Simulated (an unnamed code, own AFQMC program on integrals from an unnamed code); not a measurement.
# AlGaSiH (quartet): AFQMC on the coupled-cluster ladder at distance Al2–Si3 = 6.529 Å, cc-pVDZ

How near does AFQMC come to the top of the ladder for AlGaSiH (quartet)?

Method: cc-pVDZ, frozen cores; program: unnamed code, Gaussian basis, and an in-house AFQMC program on its integrals; all values are calculated.

The runs, in order: PBE (unrestricted); r2SCAN (unrestricted); PBE0 (unrestricted); B3LYP (unrestricted); wB97M-V (unrestricted); B2PLYP (unrestricted); CCSD(T) on UHF; CCSDT(Q) on UHF; Phaseless AFQMC, CISD trial on UHF; Phaseless AFQMC, single-determinant trial on UHF.

### Step 1. What is computed

The geometry derives from a PBE0/def2-TZVP stationary point (not a proven minimum). One bond is set to the value named and the two fragments are kept rigid. No spin-orbit coupling is included. The filled d shell of Ga may be among the frozen orbitals whatever the setting's name suggests; the logs give the count.

4 atoms, charge 0, spin multiplicity 4.

Atoms are counted from 1 here; the program's logs count them from 0.

Bond lengths: Ga1–Al2 2.642 Å, Ga1–H4 1.921 Å, Al2–H4 1.811 Å. Angles: Al2–Ga1–H4 43.3°, Ga1–Al2–H4 46.7°, Ga1–H4–Al2 90.1°.

### Step 2. PBE (unrestricted)

in.yaml reads:

```yaml
crystal:
  periodic: [false, false, false]
  atoms:
    - {symbol: Ga, position_ang: [0.000000, -0.368789, 3.313859]}
    - {symbol: Al, position_ang: [0.000002, -0.527621, 0.676529]}
    - {symbol: Si, position_ang: [-0.000006, 0.035002, -5.828185]}
    - {symbol: H, position_ang: [0.000004, 0.861408, 1.837797]}
basis:
  gaussian: {orbitals: cc-pVDZ}
magnetization: {spin_polarized: true, initial_magnetization: 3}
hamiltonian: {xc: {name: PBE}}
output: {orbitals: {seedname: orbitals}}
```

Command:

```console
$ dft run in.yaml --threads 1 --pin off --events-out ev --progress --plain --max-ram 1843MiB
```

The program printed:

```text
Functional definition: PBE
  name "PBE"
  cite "Perdew, Burke & Ernzerhof, Phys. Rev. Lett. 77, 3865 (1996) doi:10.1103/PhysRevLett.77.3865"
  parent pbe
  parameter kappa = 0.804
  parameter beta = 0.06672455060314922
  exchange = pbe_x(kappa = kappa, mu = beta*pi^2/3)
  correlation = pbe_c(beta = beta)
733 factors; integrals over basis functions are off by at most 1.2e-3 eV
mean field evaluation 1: about -66842.4429 eV, gradient 1.4e1 eV
mean field evaluation 2: about -66728.0970 eV, gradient 3.9e1 eV
mean field evaluation 4: about -66821.2557 eV, gradient 1.9e1 eV
mean field evaluation 8: about -66847.0660 eV, gradient 1.3e-1 eV
mean field evaluation 16: about -66847.0935 eV, gradient 1.2e-2 eV
mean field evaluation 32: about -66847.0998 eV, gradient 2.3e-2 eV
mean field evaluation 64: about -66844.8710 eV, gradient 3.3e0 eV
mean field evaluation 96: about -66847.0999 eV, gradient 1.8e-2 eV
mean field evaluation 128: about -66847.0982 eV, gradient 5.0e-2 eV
mean field evaluation 160: about -66847.0935 eV, gradient 1.0e-1 eV
mean field evaluation 192: about -66847.1000 eV, gradient 7.5e-3 eV
mean field evaluation 224: about -66847.1001 eV, gradient 2.2e-3 eV
mean field -66847.10011357 eV, -2456.5856185818 hartree, gradient 9.9e-6 eV, S^2 3.757380; 11 other end points of the search recorded, 0 dependent functions left out
reference -66847.10015923 eV, -2456.5856202598 hartree; 31, 28 occupied and 37, 40 virtual orbitals, 733 factors
Total energy: -66847.10015923 eV, -2456.5856202598 hartree
```

It took 57 s on 1 thread of Arm Neoverse V1, shared host; peak memory 0.33 GiB.

From the report: ⟨S²⟩ of the determinant 3.757 (pure quartet: 3.75).

### Step 3. r2SCAN (unrestricted)

in.yaml, as its differences from that of step 2:

```diff
@@ -10,3 +10,2 @@
 magnetization: {spin_polarized: true, initial_magnetization: 3}
-hamiltonian: {xc: {name: PBE}}
-output: {orbitals: {seedname: orbitals}}
+hamiltonian: {xc: {name: r2SCAN}}
```

Same command.

The program printed:

```text
Functional definition: r2SCAN
  name "r2SCAN"
  cite "Furness, Kaplan, Ning, Perdew & Sun, J. Phys. Chem. Lett. 11, 8208 (2020) doi:10.1021/acs.jpclett.0c02405"
  cite "Furness, Kaplan, Ning, Perdew & Sun, J. Phys. Chem. Lett. 11, 9248 (2020) doi:10.1021/acs.jpclett.0c03077"
  parent r2scan
  parameter k0 = 0.174
  parameter k1 = 0.065
  parameter a1 = 4.9479
  exchange = r2scan_x(k0 = k0, k1 = k1, a1 = a1)
  correlation = r2scan_c
733 factors; integrals over basis functions are off by at most 1.2e-3 eV
mean field evaluation 1: about -66857.2863 eV, gradient 1.2e1 eV
mean field evaluation 2: about -66793.5894 eV, gradient 3.3e1 eV
mean field evaluation 4: about -66853.5461 eV, gradient 1.2e1 eV
mean field evaluation 8: about -66860.6445 eV, gradient 6.0e-1 eV
mean field evaluation 16: about -66860.6575 eV, gradient 3.0e-5 eV
mean field evaluation 32: about -66860.4504 eV, gradient 3.5e0 eV
mean field evaluation 64: about -66860.6566 eV, gradient 1.1e-2 eV
mean field evaluation 96: about -66860.6433 eV, gradient 1.6e-1 eV
mean field evaluation 128: about -66860.6372 eV, gradient 4.0e-5 eV
mean field evaluation 160: about -66860.6371 eV, gradient 2.4e-3 eV
mean field -66860.65747168 eV, -2457.0838423029 hartree, gradient 2.0e-6 eV, S^2 3.775397; 12 other end points of the search recorded, 0 dependent functions left out
reference -66860.65748988 eV, -2457.0838429718 hartree; 31, 28 occupied and 37, 40 virtual orbitals, 733 factors
Total energy: -66860.65748988 eV, -2457.0838429718 hartree
```

It took 3.1 min on 1 thread of Arm Neoverse V1, shared host; peak memory 0.33 GiB.

From the report: ⟨S²⟩ of the determinant 3.775 (pure quartet: 3.75).

### Step 4. PBE0 (unrestricted)

in.yaml, as its differences from that of step 3:

```diff
@@ -10,2 +10,3 @@
 magnetization: {spin_polarized: true, initial_magnetization: 3}
-hamiltonian: {xc: {name: r2SCAN}}
+hamiltonian: {xc: {name: PBE0}}
+output: {orbitals: {seedname: orbitals}}
```

Same command.

The program printed:

```text
Functional definition: PBE0
  name "PBE0"
  cite "Adamo & Barone, J. Chem. Phys. 110, 6158 (1999) doi:10.1063/1.478522"
  cite "Perdew, Burke & Ernzerhof, Phys. Rev. Lett. 77, 3865 (1996) doi:10.1103/PhysRevLett.77.3865"
  parent pbe
  parameter a = 0.25
  parameter kappa = 0.804
  parameter beta = 0.06672455060314922
  exchange = (1 - a)*pbe_x(kappa = kappa, mu = beta*pi^2/3) + a*exact_x
  correlation = pbe_c(beta = beta)
733 factors; integrals over basis functions are off by at most 1.2e-3 eV
mean field evaluation 1: about -66844.8899 eV, gradient 1.1e1 eV
mean field evaluation 2: about -66781.4951 eV, gradient 3.3e1 eV
mean field evaluation 4: about -66845.8480 eV, gradient 8.7e0 eV
mean field evaluation 8: about -66845.8579 eV, gradient 8.7e0 eV
mean field evaluation 16: about -66849.4549 eV, gradient 1.3e-2 eV
mean field evaluation 32: about -66849.4542 eV, gradient 5.2e-2 eV
mean field evaluation 64: about -66849.3802 eV, gradient 4.1e-2 eV
mean field -66849.45495896 eV, -2456.6721575539 hartree, gradient 7.9e-6 eV, S^2 3.768556; 7 other end points of the search recorded, 0 dependent functions left out
reference -66849.45499260 eV, -2456.6721587901 hartree; 31, 28 occupied and 37, 40 virtual orbitals, 733 factors
Total energy: -66849.45499260 eV, -2456.6721587901 hartree
```

It took 20 s on 1 thread of Arm Neoverse V1, shared host; peak memory 0.33 GiB.

From the report: ⟨S²⟩ of the determinant 3.769 (pure quartet: 3.75).

### Step 5. B3LYP (unrestricted)

in.yaml, as its differences from that of step 4:

```diff
@@ -10,3 +10,2 @@
 magnetization: {spin_polarized: true, initial_magnetization: 3}
-hamiltonian: {xc: {name: PBE0}}
-output: {orbitals: {seedname: orbitals}}
+hamiltonian: {xc: {name: B3LYP}}
```

Launched as before.

The program printed:

```text
Functional definition: B3LYP
  name "B3LYP"
  cite "Stephens, Devlin, Chabalowski & Frisch, J. Phys. Chem. 98, 11623 (1994) doi:10.1021/j100096a001"
  cite "Becke, Phys. Rev. A 38, 3098 (1988) doi:10.1103/PhysRevA.38.3098"
  cite "Lee, Yang & Parr, Phys. Rev. B 37, 785 (1988) doi:10.1103/PhysRevB.37.785"
  cite "Vosko, Wilk & Nusair, Can. J. Phys. 58, 1200 (1980) doi:10.1139/p80-159"
  parameter a0 = 0.2
  parameter ax = 0.72
  parameter ac = 0.81
  exchange = (1 - a0 - ax)*slater_x + ax*b88_x + a0*exact_x
  correlation = (1 - ac)*vwn_rpa_c + ac*lyp_c
733 factors; integrals over basis functions are off by at most 1.2e-3 eV
mean field evaluation 1: about -66860.5148 eV, gradient 1.2e1 eV
mean field evaluation 2: about -66796.5041 eV, gradient 3.4e1 eV
mean field evaluation 4: about -66860.8719 eV, gradient 9.4e0 eV
mean field evaluation 8: about -66861.2905 eV, gradient 1.0e1 eV
mean field evaluation 16: about -66865.3014 eV, gradient 6.6e-3 eV
mean field evaluation 32: about -66865.3689 eV, gradient 1.2e-3 eV
mean field evaluation 64: about -66865.3682 eV, gradient 5.0e-2 eV
mean field evaluation 96: about -66865.2933 eV, gradient 1.1e-1 eV
mean field -66865.36887671 eV, -2457.2569832444 hartree, gradient 5.7e-6 eV, S^2 3.761323; 9 other end points of the search recorded, 0 dependent functions left out
reference -66865.36914946 eV, -2457.2569932677 hartree; 31, 28 occupied and 37, 40 virtual orbitals, 733 factors
Total energy: -66865.36914946 eV, -2457.2569932677 hartree
```

It took 27 s on 1 thread of Arm Neoverse V1, shared host; peak memory 0.33 GiB.

From the report: ⟨S²⟩ of the determinant 3.761 (pure quartet: 3.75).

### Step 6. wB97M-V (unrestricted)

in.yaml, as its differences from that of step 5:

```diff
@@ -10,2 +10,3 @@
 magnetization: {spin_polarized: true, initial_magnetization: 3}
-hamiltonian: {xc: {name: B3LYP}}
+hamiltonian: {xc: {name: wB97M-V}}
+output: {orbitals: {seedname: orbitals}}
```

Same command.

The program printed:

```text
Functional definition: wB97M-V
  name "wB97M-V"
  cite "Mardirossian & Head-Gordon, J. Chem. Phys. 144, 214110 (2016) doi:10.1063/1.4952647"
  cite "Becke, J. Chem. Phys. 107, 8554 (1997) doi:10.1063/1.475007"
  cite "Vydrov & Van Voorhis, J. Chem. Phys. 133, 244103 (2010) doi:10.1063/1.3521275"
  # Of w^i u^j: cxij and so on, Table III.
  parameter omega = 0.3/bohr
  parameter cx = 0.15
  parameter cx01 = 1.007
  parameter cx10 = 0.259
  parameter css00 = 0.443
  parameter css04 = -1.437
  parameter css10 = -4.535
  parameter css20 = -3.390
  parameter css43 = 4.278
  parameter cos00 = 1.000
  parameter cos10 = 1.358
  parameter cos20 = 2.924
  parameter cos21 = -8.812
  parameter cos60 = -1.390
  parameter cos61 = 9.142
  parameter b = 6.0
  parameter c = 0.01
  gx(w, u) = 1 - cx + cx01*u + cx10*w
  gss(w, u) = css00 + css04*u^4 + css10*w + css20*w^2 + css43*w^4*u^3
  gos(w, u) = cos00 + cos10*w + (cos20 + cos21*u)*w^2 + (cos60 + cos61*u)*w^6
  exchange = spin_sum(e_x_unif_sr(omega)*gx(b97_w, b97_u_x)) + cx*exact_x_sr(omega) + exact_x_lr(omega)
  correlation = spin_sum(e_c_pw_mod_same_spin*gss(b97_w, b97_u_same))
      + integral(e_c_pw_mod_opposite_spin*gos(b97_w_opposite, b97_u_opposite)) + vv10(b, c)
733 factors; integrals over basis functions are off by at most 1.2e-3 eV
230 factors; integrals over basis functions are off by at most 1.7e-5 eV
mean field evaluation 1: about -66854.3789 eV, gradient 1.0e1 eV
mean field evaluation 2: about -66830.7583 eV, gradient 2.4e1 eV
mean field evaluation 4: about -66857.4326 eV, gradient 3.3e0 eV
mean field evaluation 8: about -66858.9179 eV, gradient 1.1e0 eV
mean field evaluation 16: about -66858.9431 eV, gradient 3.7e-3 eV
mean field evaluation 32: about -66858.9432 eV, gradient 1.5e-3 eV
mean field evaluation 64: about -66858.9372 eV, gradient 4.9e-1 eV
mean field -66858.94317298 eV, -2457.0208429877 hartree, gradient 5.5e-6 eV, S^2 3.758943; 6 other end points of the search recorded, 0 dependent functions left out
reference -66858.94322068 eV, -2457.0208447406 hartree; 31, 28 occupied and 37, 40 virtual orbitals, 733 factors
Total energy: -66858.94322068 eV, -2457.0208447406 hartree
```

Wall time 1.8 min (1 thread of Arm Neoverse V1, shared host); peak memory 0.37 GiB.

From the report: ⟨S²⟩ of the determinant 3.759 (pure quartet: 3.75).

### Step 7. B2PLYP (unrestricted)

in.yaml, as its differences from that of step 6:

```diff
@@ -10,3 +10,3 @@
 magnetization: {spin_polarized: true, initial_magnetization: 3}
-hamiltonian: {xc: {name: wB97M-V}}
-output: {orbitals: {seedname: orbitals}}
+hamiltonian: {xc: {name: B2PLYP}}
+correlation: {electrons: outside_noble_gas}
```

Launched as before.

The program printed:

```text
Functional definition: B2PLYP
  name "B2PLYP"
  cite "Grimme, J. Chem. Phys. 124, 034108 (2006) doi:10.1063/1.2148954"
  cite "Becke, Phys. Rev. A 38, 3098 (1988) doi:10.1103/PhysRevA.38.3098"
  cite "Lee, Yang & Parr, Phys. Rev. B 37, 785 (1988) doi:10.1103/PhysRevB.37.785"
  parameter a = 0.53
  parameter c = 0.27
  exchange = (1 - a)*b88_x + a*exact_x
  correlation = (1 - c)*lyp_c + c*(mp2_os + mp2_ss)
733 factors; integrals over basis functions are off by at most 1.2e-3 eV
mean field evaluation 1: about -66838.9698 eV, gradient 9.3e0 eV
mean field evaluation 2: about -66838.9714 eV, gradient 9.3e0 eV
mean field evaluation 4: about -66839.8166 eV, gradient 6.3e0 eV
mean field evaluation 8: about -66839.8166 eV, gradient 6.3e0 eV
mean field evaluation 16: about -66843.4642 eV, gradient 5.5e-3 eV
mean field evaluation 32: about -66843.4641 eV, gradient 1.5e-2 eV
mean field evaluation 64: about -66843.4175 eV, gradient 2.9e-1 eV
mean field evaluation 96: about -66811.4657 eV, gradient 1.8e1 eV
mean field -66843.46428621 eV, -2456.4520043909 hartree, gradient 6.1e-9 eV, S^2 3.778438; 6 other end points of the search recorded, 0 dependent functions left out
24 core orbitals not correlated: weight in the atoms' cores, before any rotation towards them, 0.999 or more for the frozen orbitals, at most 0.001 for the correlated occupied ones
reference -66843.46445886 eV, -2456.4520107357 hartree; 7, 4 occupied and 37, 40 virtual orbitals, 733 factors
second order -4.97723396 eV of doubles, -0.00000000 eV of singles
Total energy: -66844.80831203 eV, -2456.5013964287 hartree
```

Run time: 26 s. Hardware: 1 thread of Arm Neoverse V1, shared host; peak memory 0.33 GiB.

From the report: ⟨S²⟩ of the determinant 3.778 (pure quartet: 3.75).

### Step 8. CCSD(T) on UHF

in.yaml, as its differences from that of step 7:

```diff
@@ -10,3 +10,2 @@
 magnetization: {spin_polarized: true, initial_magnetization: 3}
-hamiltonian: {xc: {name: B2PLYP}}
-correlation: {electrons: outside_noble_gas}
+correlation: {method: ccsd_t, electrons: outside_noble_gas, hamiltonian_folder: ham}
```

Same command.

The program printed:

```text
Functional definition: HF
  name "HF"
  cite "Fock, Z. Phys. 61, 126 (1930) doi:10.1007/BF01340294"
  parent pbe
  exchange = exact_x
  correlation = 0
733 factors; integrals over basis functions are off by at most 1.2e-3 eV
mean field evaluation 1: about -66786.3943 eV, gradient 8.3e0 eV
mean field evaluation 2: about -66786.3969 eV, gradient 8.3e0 eV
mean field evaluation 4: about -66786.9550 eV, gradient 5.1e0 eV
mean field evaluation 8: about -66787.8931 eV, gradient 4.1e0 eV
mean field evaluation 16: about -66790.7859 eV, gradient 1.4e-2 eV
mean field evaluation 32: about -66790.7953 eV, gradient 3.8e-9 eV
mean field evaluation 64: about -66788.2382 eV, gradient 5.8e-1 eV
mean field evaluation 96: about -66790.7907 eV, gradient 8.2e-2 eV
mean field evaluation 128: about -66790.3330 eV, gradient 3.0e0 eV
mean field evaluation 160: about -66790.7824 eV, gradient 4.2e-1 eV
mean field evaluation 192: about -66790.7953 eV, gradient 9.4e-3 eV
mean field evaluation 224: about -66790.5244 eV, gradient 4.6e-3 eV
mean field evaluation 256: about -66788.7473 eV, gradient 3.1e0 eV
mean field evaluation 288: about -66790.5232 eV, gradient 7.5e-2 eV
mean field evaluation 320: about -66790.7846 eV, gradient 4.5e-3 eV
mean field evaluation 352: about -66790.4997 eV, gradient 1.1e0 eV
mean field evaluation 384: about -66790.5244 eV, gradient 2.7e-4 eV
mean field evaluation 416: about -66790.5080 eV, gradient 1.6e-1 eV
mean field evaluation 448: about -66790.5242 eV, gradient 4.8e-2 eV
mean field evaluation 480: about -66788.7961 eV, gradient 4.3e-3 eV
mean field evaluation 512: about -66788.8001 eV, gradient 5.8e-3 eV
mean field evaluation 544: about -66788.7992 eV, gradient 2.4e-2 eV
mean field evaluation 576: about -66788.8001 eV, gradient 4.2e-3 eV
mean field evaluation 608: about -66788.5575 eV, gradient 1.9e-1 eV
mean field evaluation 640: about -66788.8567 eV, gradient 1.6e0 eV
mean field evaluation 672: about -66788.5581 eV, gradient 1.1e-1 eV
mean field evaluation 704: about -66788.5577 eV, gradient 9.0e-4 eV
mean field evaluation 736: about -66788.4444 eV, gradient 1.5e-2 eV
mean field evaluation 768: about -66788.4512 eV, gradient 8.1e-4 eV
mean field evaluation 800: about -66787.9008 eV, gradient 1.3e0 eV
mean field evaluation 832: about -66788.1198 eV, gradient 6.6e-1 eV
mean field evaluation 864: about -66788.7966 eV, gradient 1.1e-1 eV
mean field evaluation 896: about -66788.0901 eV, gradient 7.8e-2 eV
mean field evaluation 928: about -66787.7960 eV, gradient 1.8e0 eV
mean field evaluation 960: about -66787.9426 eV, gradient 8.8e-1 eV
mean field evaluation 992: about -66788.7977 eV, gradient 8.4e-2 eV
mean field evaluation 1024: about -66788.3735 eV, gradient 2.5e-2 eV
mean field -66790.79530994 eV, -2454.5164552134 hartree, gradient 3.8e-9 eV, S^2 3.837908; 29 other end points of the search recorded, 0 dependent functions left out
determinant -66790.79530994 eV, -2454.5164552134 hartree, with singles and doubles -66795.99577160 eV, -2454.7075686542 hartree
determinant -66790.78577150 eV, -2454.5161046819 hartree, with singles and doubles -66795.98830817 eV, -2454.7072943781 hartree
determinant -66790.78458500 eV, -2454.5160610789 hartree, with singles and doubles -66795.98735178 eV, -2454.7072592316 hartree
determinant -66790.52443845 eV, -2454.5065008694 hartree, with singles and doubles -66795.90886855 eV, -2454.7043750259 hartree
determinant -66790.52376574 eV, -2454.5064761480 hartree, with singles and doubles -66795.90849685 eV, -2454.7043613663 hartree
determinant -66788.80010773 eV, -2454.4431328843 hartree, with singles and doubles -66793.83570990 eV, -2454.6281878509 hartree
determinant -66788.79922431 eV, -2454.4431004193 hartree, with singles and doubles -66793.83515254 eV, -2454.6281673682 hartree
determinant -66788.55919776 eV, -2454.4342796062 hartree, with singles and doubles -66793.57883920 eV, -2454.6187480267 hartree
determinant -66788.55919763 eV, -2454.4342796017 hartree, with singles and doubles -66793.57884517 eV, -2454.6187482461 hartree
determinant -66788.55773204 eV, -2454.4342257422 hartree, with singles and doubles -66793.57761065 eV, -2454.6187028786 hartree
determinant -66788.45120070 eV, -2454.4303107875 hartree, with singles and doubles -66793.82859793 eV, -2454.6279264907 hartree
determinant -66788.44827111 eV, -2454.4302031269 hartree, with singles and doubles -66793.82568780 eV, -2454.6278195455 hartree
determinant -66788.44435992 eV, -2454.4300593935 hartree, with singles and doubles -66793.82099584 eV, -2454.6276471193 hartree
determinant -66788.37839780 eV, -2454.4276353305 hartree, with singles and doubles -66793.23853049 eV, -2454.6062419123 hartree
determinant -66788.24013869 eV, -2454.4225544019 hartree, with singles and doubles -66794.62363795 eV, -2454.6571436727 hartree
determinant -66788.08996945 eV, -2454.4170357838 hartree, with singles and doubles -66793.71584312 eV, -2454.6237828279 hartree
determinant -66790.79530994 eV, -2454.5164552134 hartree, with singles and doubles -66795.99526862 eV, -2454.7075501700 hartree
determinant -66790.78577150 eV, -2454.5161046819 hartree, with singles and doubles -66795.98782941 eV, -2454.7072767840 hartree
determinant -66790.78458500 eV, -2454.5160610789 hartree, with singles and doubles -66795.98687127 eV, -2454.7072415731 hartree
determinant -66790.52443845 eV, -2454.5065008694 hartree, with singles and doubles -66795.91231917 eV, -2454.7045018339 hartree
determinant -66790.52376574 eV, -2454.5064761480 hartree, with singles and doubles -66795.91196609 eV, -2454.7044888587 hartree
24 core orbitals not correlated: weight in the atoms' cores, before any rotation towards them, 1.000 or more for the frozen orbitals, at most 0.001 for the correlated occupied ones
reference -66790.79530994 eV, -2454.5164552134 hartree; 7, 4 occupied and 37, 40 virtual orbitals, 733 factors
second order -3.74776775 eV of doubles, -0.00000000 eV of singles
cycle   1  -5.19995098 eV  change    7.7e-6 eV  update   4.4e-6
cycle   2  -5.19994819 eV  change    2.8e-6 eV  update   3.4e-6
perturbative correction -0.13995739 eV, -0.0051433392 hartree
Total energy: -66796.13521553 eV, -2454.7126931240 hartree
```

Wall time 1.8 min (1 thread of Arm Neoverse V1, shared host); peak memory 0.33 GiB.

From the report: ⟨S²⟩ of the determinant 3.838 (pure quartet: 3.75); correlation -5.3399 eV; T1 0.025; largest double amplitude 0.08.

This run also writes the integrals to the folder ham.

[end of part 1 of 2]
